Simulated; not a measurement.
# V²⁺ in [Ar] 3d3: an all-electron calculation

What are the levels of the vanadium ion V2+, how large are its shells, and how does its energy divide?

Program: a radial shooting solver on a logarithmic mesh, Libxc functionals. Level of theory: scalar-relativistic Kohn-Sham, RPBE, spin-polarised, spherical densities, finite nucleus; open shells are filled with parallel spins first. These are calculated values, not measurements, unless marked.

### 1 The atom as given

* element: vanadium (Z = 23)
* charge: +2
* electrons: 21
* configuration: [Ar] 3d3
* nuclear rms radius: 3.6002 fm

Outer shells as boxes (Hund's rule):

V²⁺
```
[Ar] core
3d [↑ ][↑ ][↑ ][  ][  ]
```

### 2 The run

The run's settings:

```text
Z 23
configuration [Ar] 3d3 4s0 4p0 4d0 4f0
relativity scalar-relativistic
functional rpbe,pbe
spin polarised
nucleus finite rms 3.6002 fm
c 137.035999084
```

Run with:

```sh
$ python run_ks.py task.json out
```

This one command runs every case of the session in turn.

Q: Predict the outcome of this run.

**Answer**, as computed:

| quantity | value |
| --- | --- |
| total energy | -948.45631 hartree |
| exchange-correlation share of it | 4.75 % |
| −T/E | 1.0093 |
| highest occupied level | 3d up, -22.259 eV |
| most extended occupied level | 3d up, <r> = 1.31 bohr |
| radius at density 0.001 e/bohr³ | 3.13 bohr |
| maxima of the radial density | 3 |
| ionisation energy, NIST | 29.311 (exp.) eV |

The radial density shows 3 maxima for 3 occupied principal shells. Relativity lifts −T/E to 1.009. The top level binds by 22.259 eV, 76 % of the NIST ionisation energy of 29.311 eV; the potential of a semilocal functional falls off too fast, so its top eigenvalue is too shallow. Open shells are spherical and high-spin; term and fine-structure splittings are not resolved.

**Sources of the measured values.**

NIST reports: ionisation energy of V²⁺ 29.3111 eV.

The run behind this needed 0.23 s on one thread (processor not recorded).
